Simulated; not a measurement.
# TiHO+ (singlet): SPW92, PBE, r2SCAN, PBE0, B3LYP, wB97M-V, B2PLYP over vertical gaps between states and displaced geometries, def2-SVP, part 2 of 3

Gaussian basis; def2-SVP, all electrons in the functionals, frozen cores in the correlation of double hybrids and RPA.

## 12. PBE0, charge 1, singlet

in.yaml

```yaml
crystal:
  periodic: [false, false, false]
  atoms:
    - {symbol: Ti, position_ang: [0.000000, 0.000000, 1.471000]}
    - {symbol: O, position_ang: [0.000000, 0.000000, -0.255200]}
    - {symbol: H, position_ang: [0.000000, 0.000000, -1.215800]}
basis:
  gaussian: {orbitals: def2-SVP}
total_charge: 1
magnetization: {spin_polarized: true, initial_magnetization: 0}
hamiltonian: {xc: {name: PBE0}}
output: {forces: true, orbitals: {seedname: orbitals}}
```

Command:

```
$ dft run in.yaml --threads 1 --pin off --events-out ev --progress --plain --max-ram 2393MiB
```

The program printed:

```text
Functional definition: PBE0
  name "PBE0"
  cite "Adamo & Barone, J. Chem. Phys. 110, 6158 (1999) doi:10.1063/1.478522"
  cite "Perdew, Burke & Ernzerhof, Phys. Rev. Lett. 77, 3865 (1996) doi:10.1103/PhysRevLett.77.3865"
  parent pbe
  parameter a = 0.25
  parameter kappa = 0.804
  parameter beta = 0.06672455060314922
  exchange = (1 - a)*pbe_x(kappa = kappa, mu = beta*pi^2/3) + a*exact_x
  correlation = pbe_c(beta = beta)
531 factors; integrals over basis functions are off by at most 1.4e-3 eV
mean field evaluation 1: about -25135.6544 eV, gradient 7.3e1 eV
mean field evaluation 2: about -24929.0173 eV, gradient 1.7e2 eV
mean field evaluation 4: about -25122.9628 eV, gradient 9.8e1 eV
mean field evaluation 8: about -25157.6098 eV, gradient 3.1e-1 eV
mean field evaluation 16: about -25157.6539 eV, gradient 1.6e-4 eV
mean field evaluation 32: about -25158.3529 eV, gradient 1.4e0 eV
mean field evaluation 64: about -25158.1125 eV, gradient 5.0e0 eV
mean field evaluation 96: about -25157.2170 eV, gradient 7.9e0 eV
mean field evaluation 128: about -25158.0480 eV, gradient 4.1e-6 eV
mean field evaluation 160: about -25158.4001 eV, gradient 6.8e-2 eV
mean field evaluation 192: about -25158.3999 eV, gradient 2.1e-2 eV
mean field evaluation 224: about -25157.8122 eV, gradient 1.1e0 eV
mean field evaluation 256: about -25158.1349 eV, gradient 1.2e-1 eV
mean field evaluation 288: about -25158.4158 eV, gradient 6.8e-1 eV
mean field -25158.42597959 eV, -924.5551017562 hartree, gradient 7.0e-9 eV, S^2 0.962341; 21 other end points of the search recorded, 0 dependent functions left out
the calculation of the forces begins
reference -25158.42601642 eV, -924.5551031097 hartree; 15, 15 occupied and 35, 35 virtual orbitals, 531 factors
Total energy: -25158.42601642 eV, -924.5551031097 hartree
Atom 0 at     0.000000     0.000000     1.471000 Å, force     0.000000    -0.000000    -0.287352 eV/Å
Atom 1 at     0.000000     0.000000    -0.255200 Å, force    -0.000000     0.000000     0.733112 eV/Å
Atom 2 at     0.000000     0.000000    -1.215800 Å, force     0.000000    -0.000000    -0.445760 eV/Å
Dipole moment:     0.000000    -0.000000     0.745001 e Å
```

Wall time 57 s (1 thread of Arm Neoverse V1, shared host).

From the report: ⟨S²⟩ of the determinant 0.962 (pure singlet: 0.00). The determinant of PBE0 (⟨S²⟩ 0.96) is far from a pure spin state, so its energy mixes those of several spin states; that is harmless only where they are near-degenerate.

## 13. PBE0, charge 1, triplet

in.yaml: that of step 12 with these lines changed.

```diff
@@ -9,4 +9,4 @@
 total_charge: 1
-magnetization: {spin_polarized: true, initial_magnetization: 0}
+magnetization: {spin_polarized: true, initial_magnetization: 2}
 hamiltonian: {xc: {name: PBE0}}
-output: {forces: true, orbitals: {seedname: orbitals}}
+output: {orbitals: {seedname: orbitals}}
```

Launched as before.

The program printed, cut to the lines that bear on the results:

```text
Functional definition: PBE0
  name "PBE0"
  cite "Adamo & Barone, J. Chem. Phys. 110, 6158 (1999) doi:10.1063/1.478522"
  cite "Perdew, Burke & Ernzerhof, Phys. Rev. Lett. 77, 3865 (1996) doi:10.1103/PhysRevLett.77.3865"
  parent pbe
[...]
531 factors; integrals over basis functions are off by at most 1.4e-3 eV
[...]
mean field -25158.84258152 eV, -924.5704115949 hartree, gradient 3.7e-6 eV, S^2 2.009184; 8 other end points of the search recorded, 0 dependent functions left out
reference -25158.84261691 eV, -924.5704128955 hartree; 16, 14 occupied and 34, 36 virtual orbitals, 531 factors
Total energy: -25158.84261691 eV, -924.5704128955 hartree
```

Wall time 22 s (1 thread of Arm Neoverse V1, shared host).

From the report: ⟨S²⟩ of the determinant 2.009 (pure triplet: 2.00).

From charge 1, singlet: -0.417 eV.

## 14. PBE0, displaced geometry v1

in.yaml

```yaml
crystal:
  periodic: [false, false, false]
  atoms:
    - {symbol: Ti, position_ang: [-0.015433, -0.009008, 1.492640]}
    - {symbol: O, position_ang: [-0.016266, -0.025151, -0.244713]}
    - {symbol: H, position_ang: [0.031698, 0.034159, -1.247927]}
basis:
  gaussian: {orbitals: def2-SVP}
total_charge: 1
magnetization: {spin_polarized: true, initial_magnetization: 0}
hamiltonian: {xc: {name: PBE0}}
output: {orbitals: {seedname: orbitals}}
```

Same command.

The program printed, cut to the lines that bear on the results:

```text
Functional definition: PBE0
  name "PBE0"
  cite "Adamo & Barone, J. Chem. Phys. 110, 6158 (1999) doi:10.1063/1.478522"
  cite "Perdew, Burke & Ernzerhof, Phys. Rev. Lett. 77, 3865 (1996) doi:10.1103/PhysRevLett.77.3865"
  parent pbe
[...]
531 factors; integrals over basis functions are off by at most 1.3e-3 eV
[...]
mean field -25158.38886457 eV, -924.5537378045 hartree, gradient 4.6e-6 eV, S^2 0.963105; 13 other end points of the search recorded, 0 dependent functions left out
reference -25158.38890198 eV, -924.5537391795 hartree; 15, 15 occupied and 35, 35 virtual orbitals, 531 factors
Total energy: -25158.38890198 eV, -924.5537391795 hartree
```

Wall time 2.8 min (1 thread of Arm Neoverse V1, shared host).

From the report: ⟨S²⟩ of the determinant 0.963 (pure singlet: 0.00). The determinant of PBE0 (⟨S²⟩ 0.96) is far from a pure spin state, so its energy mixes those of several spin states; that is harmless only where they are near-degenerate.

From charge 1, singlet: +0.037 eV.

## 15. PBE0, displaced geometry v2

in.yaml

```yaml
crystal:
  periodic: [false, false, false]
  atoms:
    - {symbol: Ti, position_ang: [0.084376, 0.005225, 1.465998]}
    - {symbol: O, position_ang: [-0.080498, 0.013599, -0.248609]}
    - {symbol: H, position_ang: [-0.003878, -0.018825, -1.217389]}
basis:
  gaussian: {orbitals: def2-SVP}
total_charge: 1
magnetization: {spin_polarized: true, initial_magnetization: 0}
hamiltonian: {xc: {name: PBE0}}
output: {forces: true, orbitals: {seedname: orbitals}}
```

The command is unchanged.

The program printed:

```text
Functional definition: PBE0
  name "PBE0"
  cite "Adamo & Barone, J. Chem. Phys. 110, 6158 (1999) doi:10.1063/1.478522"
  cite "Perdew, Burke & Ernzerhof, Phys. Rev. Lett. 77, 3865 (1996) doi:10.1103/PhysRevLett.77.3865"
  parent pbe
  parameter a = 0.25
  parameter kappa = 0.804
  parameter beta = 0.06672455060314922
  exchange = (1 - a)*pbe_x(kappa = kappa, mu = beta*pi^2/3) + a*exact_x
  correlation = pbe_c(beta = beta)
531 factors; integrals over basis functions are off by at most 1.3e-3 eV
mean field evaluation 1: about -25135.6227 eV, gradient 7.3e1 eV
mean field evaluation 2: about -24931.8960 eV, gradient 1.7e2 eV
mean field evaluation 4: about -25123.9841 eV, gradient 9.6e1 eV
mean field evaluation 8: about -25157.6027 eV, gradient 3.7e-1 eV
mean field evaluation 16: about -25157.6468 eV, gradient 4.8e-3 eV
mean field evaluation 32: about -25157.7654 eV, gradient 9.1e-1 eV
mean field evaluation 64: about -25158.4268 eV, gradient 2.4e-10 eV
mean field evaluation 96: about -25158.3704 eV, gradient 1.5e0 eV
mean field evaluation 128: about -25135.6227 eV, gradient 7.3e1 eV
mean field evaluation 160: about -25158.4248 eV, gradient 3.1e-2 eV
mean field evaluation 192: about -25158.2510 eV, gradient 1.1e0 eV
mean field evaluation 224: about -25158.4210 eV, gradient 5.1e-1 eV
mean field evaluation 256: about -25158.4221 eV, gradient 5.1e-2 eV
mean field -25158.42675692 eV, -924.5551303227 hartree, gradient 2.4e-10 eV, S^2 0.971357; 12 other end points of the search recorded, 0 dependent functions left out
the calculation of the forces begins
reference -25158.42679264 eV, -924.5551316355 hartree; 15, 15 occupied and 35, 35 virtual orbitals, 531 factors
Total energy: -25158.42679264 eV, -924.5551316355 hartree
Atom 0 at     0.084376     0.005225     1.465998 Å, force    -0.023120     0.003427    -0.101035 eV/Å
Atom 1 at    -0.080498     0.013599    -0.248609 Å, force     0.061083    -0.014645    -0.079015 eV/Å
Atom 2 at    -0.003878    -0.018825    -1.217389 Å, force    -0.037964     0.011218     0.180051 eV/Å
Dipole moment:     0.176030    -0.026784     0.726458 e Å
```

It took 1.7 min on 1 thread of Arm Neoverse V1, shared host.

From the report: ⟨S²⟩ of the determinant 0.971 (pure singlet: 0.00). The determinant of PBE0 (⟨S²⟩ 0.97) is far from a pure spin state, so its energy mixes those of several spin states; that is harmless only where they are near-degenerate.

From charge 1, singlet: -0.001 eV.

## 16. B3LYP, charge 1, singlet

in.yaml

```yaml
crystal:
  periodic: [false, false, false]
  atoms:
    - {symbol: Ti, position_ang: [0.000000, 0.000000, 1.471000]}
    - {symbol: O, position_ang: [0.000000, 0.000000, -0.255200]}
    - {symbol: H, position_ang: [0.000000, 0.000000, -1.215800]}
basis:
  gaussian: {orbitals: def2-SVP}
total_charge: 1
magnetization: {spin_polarized: true, initial_magnetization: 0}
hamiltonian: {xc: {name: B3LYP}}
```

Launched as before.

The program printed, cut to the lines that bear on the results:

```text
Functional definition: B3LYP
  name "B3LYP"
  cite "Stephens, Devlin, Chabalowski & Frisch, J. Phys. Chem. 98, 11623 (1994) doi:10.1021/j100096a001"
  cite "Becke, Phys. Rev. A 38, 3098 (1988) doi:10.1103/PhysRevA.38.3098"
  cite "Lee, Yang & Parr, Phys. Rev. B 37, 785 (1988) doi:10.1103/PhysRevB.37.785"
  cite "Vosko, Wilk & Nusair, Can. J. Phys. 58, 1200 (1980) doi:10.1139/p80-159"
[...]
531 factors; integrals over basis functions are off by at most 1.4e-3 eV
[...]
mean field -25166.51093518 eV, -924.8522183941 hartree, gradient 4.2e-6 eV, S^2 0.962097; 19 other end points of the search recorded, 0 dependent functions left out
reference -25166.51114981 eV, -924.8522262815 hartree; 15, 15 occupied and 35, 35 virtual orbitals, 531 factors
Total energy: -25166.51114981 eV, -924.8522262815 hartree
```

It took 54 s on 1 thread of Arm Neoverse V1, shared host.

From the report: ⟨S²⟩ of the determinant 0.962 (pure singlet: 0.00). The determinant of B3LYP (⟨S²⟩ 0.96) is far from a pure spin state, so its energy mixes those of several spin states; that is harmless only where they are near-degenerate.

## 17. B3LYP, charge 1, triplet

in.yaml: that of step 16 with these lines changed.

```diff
@@ -9,3 +9,3 @@
 total_charge: 1
-magnetization: {spin_polarized: true, initial_magnetization: 0}
+magnetization: {spin_polarized: true, initial_magnetization: 2}
 hamiltonian: {xc: {name: B3LYP}}
```

The command is unchanged.

The program printed, cut to the lines that bear on the results:

```text
Functional definition: B3LYP
  name "B3LYP"
  cite "Stephens, Devlin, Chabalowski & Frisch, J. Phys. Chem. 98, 11623 (1994) doi:10.1021/j100096a001"
  cite "Becke, Phys. Rev. A 38, 3098 (1988) doi:10.1103/PhysRevA.38.3098"
  cite "Lee, Yang & Parr, Phys. Rev. B 37, 785 (1988) doi:10.1103/PhysRevB.37.785"
  cite "Vosko, Wilk & Nusair, Can. J. Phys. 58, 1200 (1980) doi:10.1139/p80-159"
[...]
531 factors; integrals over basis functions are off by at most 1.4e-3 eV
[...]
mean field -25166.87364360 eV, -924.8655476825 hartree, gradient 6.5e-6 eV, S^2 2.006592; 8 other end points of the search recorded, 0 dependent functions left out
reference -25166.87385954 eV, -924.8655556184 hartree; 16, 14 occupied and 34, 36 virtual orbitals, 531 factors
Total energy: -25166.87385954 eV, -924.8655556184 hartree
```

Wall time 25 s (1 thread of Arm Neoverse V1, shared host).

From the report: ⟨S²⟩ of the determinant 2.007 (pure triplet: 2.00).

From charge 1, singlet: -0.363 eV.

## 18. B3LYP, displaced geometry v1

in.yaml

```yaml
crystal:
  periodic: [false, false, false]
  atoms:
    - {symbol: Ti, position_ang: [-0.015433, -0.009008, 1.492640]}
    - {symbol: O, position_ang: [-0.016266, -0.025151, -0.244713]}
    - {symbol: H, position_ang: [0.031698, 0.034159, -1.247927]}
basis:
  gaussian: {orbitals: def2-SVP}
total_charge: 1
magnetization: {spin_polarized: true, initial_magnetization: 0}
hamiltonian: {xc: {name: B3LYP}}
```

The command is unchanged.

The program printed, cut to the lines that bear on the results:

```text
Functional definition: B3LYP
  name "B3LYP"
  cite "Stephens, Devlin, Chabalowski & Frisch, J. Phys. Chem. 98, 11623 (1994) doi:10.1021/j100096a001"
  cite "Becke, Phys. Rev. A 38, 3098 (1988) doi:10.1103/PhysRevA.38.3098"
  cite "Lee, Yang & Parr, Phys. Rev. B 37, 785 (1988) doi:10.1103/PhysRevB.37.785"
  cite "Vosko, Wilk & Nusair, Can. J. Phys. 58, 1200 (1980) doi:10.1139/p80-159"
[...]
531 factors; integrals over basis functions are off by at most 1.3e-3 eV
[...]
mean field -25166.48411876 eV, -924.8512329089 hartree, gradient 8.0e-7 eV, S^2 0.963630; 20 other end points of the search recorded, 0 dependent functions left out
reference -25166.48433599 eV, -924.8512408918 hartree; 15, 15 occupied and 35, 35 virtual orbitals, 531 factors
Total energy: -25166.48433599 eV, -924.8512408918 hartree
```

Wall time 85 s (1 thread of Arm Neoverse V1, shared host).

From the report: ⟨S²⟩ of the determinant 0.964 (pure singlet: 0.00). The determinant of B3LYP (⟨S²⟩ 0.96) is far from a pure spin state, so its energy mixes those of several spin states; that is harmless only where they are near-degenerate.

From charge 1, singlet: +0.027 eV.

## 19. B3LYP, displaced geometry v2

in.yaml

```yaml
crystal:
  periodic: [false, false, false]
  atoms:
    - {symbol: Ti, position_ang: [0.084376, 0.005225, 1.465998]}
    - {symbol: O, position_ang: [-0.080498, 0.013599, -0.248609]}
    - {symbol: H, position_ang: [-0.003878, -0.018825, -1.217389]}
basis:
  gaussian: {orbitals: def2-SVP}
total_charge: 1
magnetization: {spin_polarized: true, initial_magnetization: 0}
hamiltonian: {xc: {name: B3LYP}}
```

Launched as before.

The program printed, cut to the lines that bear on the results:

```text
Functional definition: B3LYP
  name "B3LYP"
  cite "Stephens, Devlin, Chabalowski & Frisch, J. Phys. Chem. 98, 11623 (1994) doi:10.1021/j100096a001"
  cite "Becke, Phys. Rev. A 38, 3098 (1988) doi:10.1103/PhysRevA.38.3098"
  cite "Lee, Yang & Parr, Phys. Rev. B 37, 785 (1988) doi:10.1103/PhysRevB.37.785"
  cite "Vosko, Wilk & Nusair, Can. J. Phys. 58, 1200 (1980) doi:10.1139/p80-159"
[...]
531 factors; integrals over basis functions are off by at most 1.3e-3 eV
[...]
mean field -25166.50923942 eV, -924.8521560762 hartree, gradient 2.6e-6 eV, S^2 0.964088; 11 other end points of the search recorded, 0 dependent functions left out
reference -25166.50945432 eV, -924.8521639733 hartree; 15, 15 occupied and 35, 35 virtual orbitals, 531 factors
Total energy: -25166.50945432 eV, -924.8521639733 hartree
```

It took 81 s on 1 thread of Arm Neoverse V1, shared host.

From the report: ⟨S²⟩ of the determinant 0.964 (pure singlet: 0.00). The determinant of B3LYP (⟨S²⟩ 0.96) is far from a pure spin state, so its energy mixes those of several spin states; that is harmless only where they are near-degenerate.

From charge 1, singlet: +0.002 eV.

## 20. wB97M-V, charge 1, singlet

in.yaml

```yaml
crystal:
  periodic: [false, false, false]
  atoms:
    - {symbol: Ti, position_ang: [0.000000, 0.000000, 1.471000]}
    - {symbol: O, position_ang: [0.000000, 0.000000, -0.255200]}
    - {symbol: H, position_ang: [0.000000, 0.000000, -1.215800]}
basis:
  gaussian: {orbitals: def2-SVP}
total_charge: 1
magnetization: {spin_polarized: true, initial_magnetization: 0}
hamiltonian: {xc: {name: wB97M-V}}
output: {forces: true, orbitals: {seedname: orbitals}}
```

The command is unchanged.

The program printed:

```text
Functional definition: wB97M-V
  name "wB97M-V"
  cite "Mardirossian & Head-Gordon, J. Chem. Phys. 144, 214110 (2016) doi:10.1063/1.4952647"
  cite "Becke, J. Chem. Phys. 107, 8554 (1997) doi:10.1063/1.475007"
  cite "Vydrov & Van Voorhis, J. Chem. Phys. 133, 244103 (2010) doi:10.1063/1.3521275"
  # Of w^i u^j: cxij and so on, Table III.
  parameter omega = 0.3/bohr
  parameter cx = 0.15
  parameter cx01 = 1.007
  parameter cx10 = 0.259
  parameter css00 = 0.443
  parameter css04 = -1.437
  parameter css10 = -4.535
  parameter css20 = -3.390
  parameter css43 = 4.278
  parameter cos00 = 1.000
  parameter cos10 = 1.358
  parameter cos20 = 2.924
  parameter cos21 = -8.812
  parameter cos60 = -1.390
  parameter cos61 = 9.142
  parameter b = 6.0
  parameter c = 0.01
  gx(w, u) = 1 - cx + cx01*u + cx10*w
  gss(w, u) = css00 + css04*u^4 + css10*w + css20*w^2 + css43*w^4*u^3
  gos(w, u) = cos00 + cos10*w + (cos20 + cos21*u)*w^2 + (cos60 + cos61*u)*w^6
  exchange = spin_sum(e_x_unif_sr(omega)*gx(b97_w, b97_u_x)) + cx*exact_x_sr(omega) + exact_x_lr(omega)
  correlation = spin_sum(e_c_pw_mod_same_spin*gss(b97_w, b97_u_same))
      + integral(e_c_pw_mod_opposite_spin*gos(b97_w_opposite, b97_u_opposite)) + vv10(b, c)
531 factors; integrals over basis functions are off by at most 1.4e-3 eV
107 factors; integrals over basis functions are off by at most 3.0e-4 eV
mean field evaluation 1: about -25142.5285 eV, gradient 6.9e1 eV
mean field evaluation 2: about -24821.5773 eV, gradient 2.1e2 eV
mean field evaluation 4: about -25162.0981 eV, gradient 7.5e0 eV
mean field evaluation 8: about -25162.4223 eV, gradient 4.1e-1 eV
mean field evaluation 16: about -25162.6137 eV, gradient 1.9e0 eV
mean field evaluation 32: about -25163.9564 eV, gradient 2.4e-5 eV
mean field evaluation 64: about -25163.8715 eV, gradient 5.9e-1 eV
mean field -25163.95640946 eV, -924.7583413052 hartree, gradient 5.8e-7 eV, S^2 0.934815; 4 other end points of the search recorded, 0 dependent functions left out
the calculation of the forces begins
reference -25163.95646282 eV, -924.7583432663 hartree; 15, 15 occupied and 35, 35 virtual orbitals, 531 factors
Total energy: -25163.95646282 eV, -924.7583432663 hartree
Atom 0 at     0.000000     0.000000     1.471000 Å, force    -0.000000    -0.000000    -0.040418 eV/Å
Atom 1 at     0.000000     0.000000    -0.255200 Å, force     0.000000    -0.000000     0.496918 eV/Å
Atom 2 at     0.000000     0.000000    -1.215800 Å, force    -0.000000    -0.000000    -0.456500 eV/Å
Dipole moment:     0.000000    -0.000000     0.778038 e Å
```

It took 93 s on 1 thread of Arm Neoverse V1, shared host; peak memory 0.26 GiB.

From the report: ⟨S²⟩ of the determinant 0.935 (pure singlet: 0.00). The determinant of wB97M-V (⟨S²⟩ 0.93) is far from a pure spin state, so its energy mixes those of several spin states; that is harmless only where they are near-degenerate.

[end of part 2 of 3]
